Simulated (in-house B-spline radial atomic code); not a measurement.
**Md⁵⁰⁺: ionisation energy by several methods**

Aim: the ionisation energy of Md⁵⁰⁺ by several methods, each as the difference of two self-consistent energies (Md⁵⁰⁺ and the next ion, [Kr] 4d10 4f4).

Program: in-house B-spline radial atomic code version 1. Level of theory: scalar-relativistic (X2C), several functionals, spin-polarised; spherical all-electron atom at the radial basis limit. These are calculated values, not measurements, unless marked.

## (1) What is computed

```
element       : mendelevium (Z = 101)
charge        : +50
electrons     : 51
configuration : [Kr] 4d10 4f5
nucleus       : Fermi, rms radius 5.892 fm
```

The outer shells:

[Kr] 4d10 4f5
```
[Kr] core
4d [↑↓][↑↓][↑↓][↑↓][↑↓]
4f [↑ ][↑ ][↑ ][↑ ][↑ ][  ][  ]
```

Where spins are not typed, each open shell is filled with up spins first.

## (2) TPSS

Settings, as recorded:

```ini
Z = 101
electrons = 51.0
configuration = [Kr] 4d10 4f5
hamiltonian = x2c
method = tpss,tpss
spin_polarised = True
nucleus = fermi
rms_radius = 5.892056891708521
mass_number = 258
atomic_mass = 258.098433634
speed_of_light = 137.035999084
```

The program writes no log. Results of the run, from its result record (rounded, main fields):

```text
{
  "status": "converged",
  "scf [iteration, energy, orbital gradient]": [
    [1, -34003.6279296, 0.144],
    [2, -34003.6331311, 0.00209],
    [3, -34003.6331384, 0.000861],
    [4, -34003.6331394, 0.000363],
    [5, -34003.6331395, 5.66e-05],
    [6, -34003.6331395, 6.42e-06],
    [7, -34003.6331395, 3.73e-06],
    [8, -34003.6331395, 5.87e-07]
  ],
  "energy [hartree]": {"total": -34003.6331395, "kinetic": 44596.5101423, "nuclear": -85840.102006, "coulomb": 7723.98368182, "xc": -484.024957617},
  "orbitals [hartree, bohr; first row names the columns]": [
    ["name", "occ", "eps", "<r>", "<r^2>", "<1/r>", "r_max"],
    ["1s up", 1.0, -5433.8025, 0.010804, 0.00017234, 175.23, 0.0056498],
    ["1s down", 1.0, -5433.8034, 0.010804, 0.00017234, 175.23, 0.0056498],
    ["2s up", 1.0, -1122.5091, 0.048344, 0.0028485, 42.668, 0.04127],
    ["2s down", 1.0, -1122.5035, 0.048343, 0.0028484, 42.668, 0.04127],
    ["2p up", 3.0, -924.68987, 0.046473, 0.0026715, 28.221, 0.035531],
    ["2p down", 3.0, -924.68223, 0.046471, 0.0026713, 28.222, 0.03553],
    ["3s up", 1.0, -353.8467, 0.12671, 0.018545, 14.821, 0.11836],
    ["3s down", 1.0, -353.55408, 0.12661, 0.018516, 14.839, 0.1183],
    ["3p up", 3.0, -299.61108, 0.1322, 0.020398, 11.065, 0.12248],
    ["3p down", 3.0, -299.26657, 0.13207, 0.02036, 11.079, 0.12239],
    ["3d up", 5.0, -255.57059, 0.12204, 0.017368, 9.7939, 0.10112],
    ["3d down", 5.0, -255.28285, 0.12189, 0.017325, 9.8045, 0.10102],
    ["4s up", 1.0, -149.97169, 0.26367, 0.078551, 6.5046, 0.25727],
    ["4s down", 1.0, -149.47549, 0.26399, 0.078729, 6.4883, 0.25739],
    ["4p up", 3.0, -131.08107, 0.28179, 0.090187, 5.2122, 0.27501],
    ["4p down", 3.0, -130.63072, 0.28219, 0.090424, 5.1997, 0.27514],
    ["4d up", 5.0, -113.9609, 0.28565, 0.09352, 4.6694, 0.27467],
    ["4d down", 5.0, -113.50241, 0.28622, 0.093866, 4.6567, 0.27487],
    ["4f up", 5.0, -99.033164, 0.26483, 0.079611, 4.355, 0.2272]
  ],
  "sum_r [bohr^k]": {"-1": 911.8368, "1": 9.066017, "2": 2.388967},
  "ionisation_energy [hartree]": 100.580751
}
```

It took 0.67 s on 1 thread, shared host.

The run also solves the next ion with the same method; the record keeps the difference, ionisation_energy. Meta-GGA runs start from a PBE run whose iterations are not counted.

## (3) LDA (PW92)

Settings: those of step 2 with these lines changed.

```diff
@@ -4,3 +4,3 @@
 hamiltonian = x2c
-method = tpss,tpss
+method = lda,pw
 spin_polarised = True
```

Main fields:

```text
{
  "status": "converged",
  "scf [iteration, energy, orbital gradient]": [
    [1, -33840.4039053, 8.81],
    [2, -33973.3665208, 1.8],
    [3, -33982.4754673, 0.652],
    [4, -33983.7221121, 0.236],
    [5, -33983.8968136, 0.0641],
    [6, -33983.9117946, 0.00127],
    [7, -33983.9117982, 1.51e-05],
    [8, -33983.9117982, 3.25e-07]
  ],
  "energy [hartree]": {"total": -33983.9117982, "kinetic": 44546.1281825, "nuclear": -85788.9714715, "coulomb": 7723.0404331, "xc": -464.108942344},
  "orbitals [hartree, bohr; first row names the columns]": [
    ["name", "occ", "eps", "<r>"],
    ["1s up", 1.0, -5426.6806, 0.010816],
    ["1s down", 1.0, -5426.6815, 0.010816],
    ["2s up", 1.0, -1121.2675, 0.048391],
    ["2s down", 1.0, -1121.2464, 0.048389],
    ["2p up", 3.0, -924.35072, 0.046489],
    ["2p down", 3.0, -924.3306, 0.046486],
    ["3s up", 1.0, -353.43674, 0.12685],
    ["3s down", 1.0, -353.08859, 0.12677],
    ["3p up", 3.0, -299.47775, 0.13227],
    ["3p down", 3.0, -299.10425, 0.13217],
    ["3d up", 5.0, -255.58323, 0.12204],
    ["3d down", 5.0, -255.28021, 0.12191],
    ["4s up", 1.0, -149.73027, 0.26371],
    ["4s down", 1.0, -149.25554, 0.26396],
    ["4p up", 3.0, -130.91838, 0.28192],
    ["4p down", 3.0, -130.48328, 0.28226],
    ["4d up", 5.0, -113.90397, 0.28568],
    ["4d down", 5.0, -113.47502, 0.28614],
    ["4f up", 5.0, -99.054482, 0.26472]
  ],
  "sum_r [bohr^k]": {"-1": 911.1912, "1": 9.066982, "2": 2.389746},
  "ionisation_energy [hartree]": 100.606145
}
```

It took 0.32 s on 1 thread, shared host.

## (4) exchange-only LDA

Settings: those of step 3 with these lines changed.

```diff
@@ -4,3 +4,3 @@
 hamiltonian = x2c
-method = lda,pw
+method = lda,
 spin_polarised = True
```

Main fields:

```text
{
  "status": "converged",
  "scf [iteration, energy, orbital gradient]": [
    [1, -33833.9720212, 8.81],
    [2, -33966.7585265, 1.8],
    [3, -33975.8691531, 0.653],
    [4, -33977.1153875, 0.236],
    [5, -33977.289871, 0.0642],
    [6, -33977.3048632, 0.00126],
    [7, -33977.3048668, 1.56e-05],
    [8, -33977.3048668, 3.32e-07]
  ],
  "energy [hartree]": {"total": -33977.3048668, "kinetic": 44544.3855607, "nuclear": -85786.753467, "coulomb": 7722.54356561, "xc": -457.480526116},
  "orbitals [hartree, bohr; first row names the columns]": [
    ["name", "occ", "eps", "<r>"],
    ["1s up", 1.0, -5426.5042, 0.010816],
    ["1s down", 1.0, -5426.5051, 0.010816],
    ["2s up", 1.0, -1121.1178, 0.048392],
    ["2s down", 1.0, -1121.0964, 0.048389],
    ["2p up", 3.0, -924.20147, 0.046489],
    ["2p down", 3.0, -924.18101, 0.046487],
    ["3s up", 1.0, -353.3087, 0.12685],
    ["3s down", 1.0, -352.9491, 0.12677],
    ["3p up", 3.0, -299.35119, 0.13228],
    ["3p down", 3.0, -298.96504, 0.13217],
    ["3d up", 5.0, -255.45471, 0.12204],
    ["3d down", 5.0, -255.14176, 0.12192],
    ["4s up", 1.0, -149.62114, 0.26373],
    ["4s down", 1.0, -149.12381, 0.26398],
    ["4p up", 3.0, -130.8108, 0.28195],
    ["4p down", 3.0, -130.35386, 0.28229],
    ["4d up", 5.0, -113.79723, 0.28571],
    ["4d down", 5.0, -113.34649, 0.28619],
    ["4f up", 5.0, -98.947484, 0.26476]
  ],
  "sum_r [bohr^k]": {"-1": 911.1688, "1": 9.067875, "2": 2.390316},
  "ionisation_energy [hartree]": 100.49818
}
```

Wall time 0.21 s (1 thread, shared host).

## (5) Results

| method | rung | total energy (hartree) | ΔSCF (eV) | −ε highest (eV) | ΔSCF less tabulated (eV) |
| --- | --- | --- | --- | --- | --- |
| LDA (PW92) | LDA | -33983.9118 | 2737.63 | 2695.41 (4f up) | +57.63 |
| exchange-only LDA | LDA | -33977.3049 | 2734.69 | 2692.50 (4f up) | +54.69 |
| TPSS | meta-GGA | -34003.6331 | 2736.94 | 2694.83 (4f up) | +56.94 |

What this shows: Tables give 2680 ± 140 eV (tabulated theoretical; NIST Atomic Spectra Database) for the ionisation energy. exchange-only LDA misses by +54.69 eV, the least, and LDA (PW92) by +57.63 eV (2.2 %), the most. The table's own uncertainty is as large as these misses, so the order means little. All methods miss on the same side by much the same amount, which points to something that they share. Relativistic terms that these runs lack can be as large as the gaps between close methods, so the nearest may be so by luck. Spin-orbit coupling is left out. Open shells are averaged (over orientations, and over spins where the run is restricted), while tables refer to the lowest levels.

Members of this set that are not shown: 1 did not converge; 3 used exact exchange with fractional occupations of an open shell, which is unsound here.

Cost against accuracy (CPU time on one thread of a shared host; * marks runs that also wrote radial tables):

| method | CPU time | miss (eV) |
| --- | --- | --- |
| exchange-only LDA | 0.21 s | +54.69 |
| LDA (PW92) | 0.32 s | +57.63 |
| TPSS | 0.67 s | +56.94 |
